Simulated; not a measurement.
# Ionisation of Ag: one atom, several choices of relativity

Aim: the ionisation energy of Ag ([Kr] 4d10 5s1) to Ag⁺ ([Kr] 4d10) for each choice of relativity, and which comes nearest the tabulated value.

Method: Kohn-Sham, LDA (Slater exchange, Perdew-Wang correlation), spin-unpolarised, spherical densities. Code: a radial shooting solver on a logarithmic mesh, Libxc functionals.

2 further runs of the same task are left out: 2 set aside as unsound or not needed.

## 1. Starting point

```
element       : silver (Z = 47)
charge        : 0
electrons     : 47
configuration : [Kr] 4d10 5s1
ion           : Ag⁺, [Kr] 4d10
choices       : non-relativistic; scalar-relativistic; Dirac, 2j+1 shares; scalar-relativistic, finite nucleus; Dirac, 2j+1 shares, finite nucleus; Dirac, c × 5; Dirac, c × 1.25; Dirac, c × 1.5
```

The outer shells:

Ag
```
[Kr] core
4d [↑↓][↑↓][↑↓][↑↓][↑↓]
5s [↑ ]
```

Ag⁺
```
[Kr] core
4d [↑↓][↑↓][↑↓][↑↓][↑↓]
```

## 2. non-relativistic: Ag

Settings of this run:

```text
Z 47
configuration [Kr] 4d10 5s1 5p0 6s0
relativity non-relativistic
functional lda,pw
spin unpolarised
nucleus point
```

## 3. non-relativistic: Ag⁺

Settings of this run:

```text
Z 47
configuration [Kr] 4d10
relativity non-relativistic
functional lda,pw
spin unpolarised
nucleus point
```

## 4. scalar-relativistic: Ag

Settings of this run:

```text
Z 47
configuration [Kr] 4d10 5s1 5p0 6s0
relativity scalar-relativistic
functional lda,pw
spin unpolarised
nucleus point
c 137.035999084
```

## 5. scalar-relativistic: Ag⁺

Settings of this run:

```text
Z 47
configuration [Kr] 4d10
relativity scalar-relativistic
functional lda,pw
spin unpolarised
nucleus point
c 137.035999084
```

## 6. Dirac, 2j+1 shares: Ag

Settings of this run:

```text
Z 47
configuration [Kr] 4d10 5s1 5p0 6s0
relativity Dirac
functional lda,pw
spin unpolarised
j_filling average
nucleus point
c 137.035999084
```

## 7. Dirac, 2j+1 shares: Ag⁺

Settings, as their differences from step 6:

```diff
@@ -1,3 +1,3 @@
 Z 47
-configuration [Kr] 4d10 5s1 5p0 6s0
+configuration [Kr] 4d10
 relativity Dirac
```

## 8. scalar-relativistic, finite nucleus: Ag

Settings of this run:

```text
Z 47
configuration [Kr] 4d10 5s1 5p0 6s0
relativity scalar-relativistic
functional lda,pw
spin unpolarised
nucleus finite rms 4.5454 fm
c 137.035999084
```

## 9. scalar-relativistic, finite nucleus: Ag⁺

Settings of this run:

```text
Z 47
configuration [Kr] 4d10
relativity scalar-relativistic
functional lda,pw
spin unpolarised
nucleus finite rms 4.5454 fm
c 137.035999084
```

## 10. Dirac, 2j+1 shares, finite nucleus: Ag

Settings of this run:

```text
Z 47
configuration [Kr] 4d10 5s1 5p0 6s0
relativity Dirac
functional lda,pw
spin unpolarised
j_filling average
nucleus finite rms 4.5454 fm
c 137.035999084
```

## 11. Dirac, 2j+1 shares, finite nucleus: Ag⁺

Settings, as their differences from step 10:

```diff
@@ -1,3 +1,3 @@
 Z 47
-configuration [Kr] 4d10 5s1 5p0 6s0
+configuration [Kr] 4d10
 relativity Dirac
```

## 12. Dirac, c × 5: Ag

Settings of this run:

```text
Z 47
configuration [Kr] 4d10 5s1 5p0 6s0
relativity Dirac
functional lda,pw
spin unpolarised
j_filling average
nucleus point
c 685.18
```

## 13. Dirac, c × 5: Ag⁺

Settings of this run:

```text
Z 47
configuration [Kr] 4d10
relativity Dirac
functional lda,pw
spin unpolarised
j_filling average
nucleus point
c 685.18
```

## 14. Dirac, c × 1.25: Ag

Settings of this run:

```text
Z 47
configuration [Kr] 4d10 5s1 5p0 6s0
relativity Dirac
functional lda,pw
spin unpolarised
j_filling average
nucleus point
c 171.295
```

## 15. Dirac, c × 1.25: Ag⁺

Settings of this run:

```text
Z 47
configuration [Kr] 4d10
relativity Dirac
functional lda,pw
spin unpolarised
j_filling average
nucleus point
c 171.295
```

## 16. Dirac, c × 1.5: Ag

Settings of this run:

```text
Z 47
configuration [Kr] 4d10 5s1 5p0 6s0
relativity Dirac
functional lda,pw
spin unpolarised
j_filling average
nucleus point
c 205.554
```

## 17. Dirac, c × 1.5: Ag⁺

Settings of this run:

```text
Z 47
configuration [Kr] 4d10
relativity Dirac
functional lda,pw
spin unpolarised
j_filling average
nucleus point
c 205.554
```

Q: Predict the outcome of this session. Wanted: for each run, relativity; E(Ag); Δ-SCF; −ε(HOMO); <r> HOMO; error.

**Answer**, as computed:

```tsv
relativity	E(Ag) (hartree)	Δ-SCF (eV)	−ε(HOMO) (eV)	<r> HOMO (bohr)	error (eV)
non-relativistic	-5195.01174	7.497	4.284	3.272	-0.08
scalar-relativistic	-5311.13445	8.095	4.713	3.109	+0.52
Dirac, 2j+1 shares	-5312.33799	8.097	4.714	3.109	+0.52
scalar-relativistic, finite nucleus	-5311.02522	8.095	4.713	3.109	+0.52
Dirac, 2j+1 shares, finite nucleus	-5312.22850	8.097	4.714	3.109	+0.52
Dirac, c × 5	-5199.44924	7.519	4.299	3.266	-0.06
Dirac, c × 1.25	-5268.49581	7.867	4.546	3.168	+0.29
Dirac, c × 1.5	-5245.46282	7.749	4.462	3.200	+0.17
```

**Reading.** The NIST Atomic Spectra Database lists 7.576 eV (measured). The smallest miss is that of non-relativistic (-0.08 eV), the largest that of Dirac, 2j+1 shares (+0.52 eV). A non-relativistic run comes nearest only by cancelling errors. Runs with a scaled speed of light are not ranked. The ionisation energies span 0.60 eV, the total energies of Ag 3193 eV (scaled speeds of light included): most of the change in the total cancels in the difference. From the non-relativistic level to Dirac, 2j+1 shares, finite nucleus the 1s level goes from -24499 to -25283 eV and the ionisation energy moves by +0.60 eV. Levels marked c × scale the speed of light and are no model of nature. Spin polarisation and multiplet splitting of open shells are left out at every level.

**Sources of the measured values.**

NIST Atomic Spectra Database reports: ionisation energy of Ag 7.57623 eV.

Timing: 16 timed runs behind this needed 0.07 to 0.13 s of wall time each (median 0.1 s), on one thread (processor not recorded).
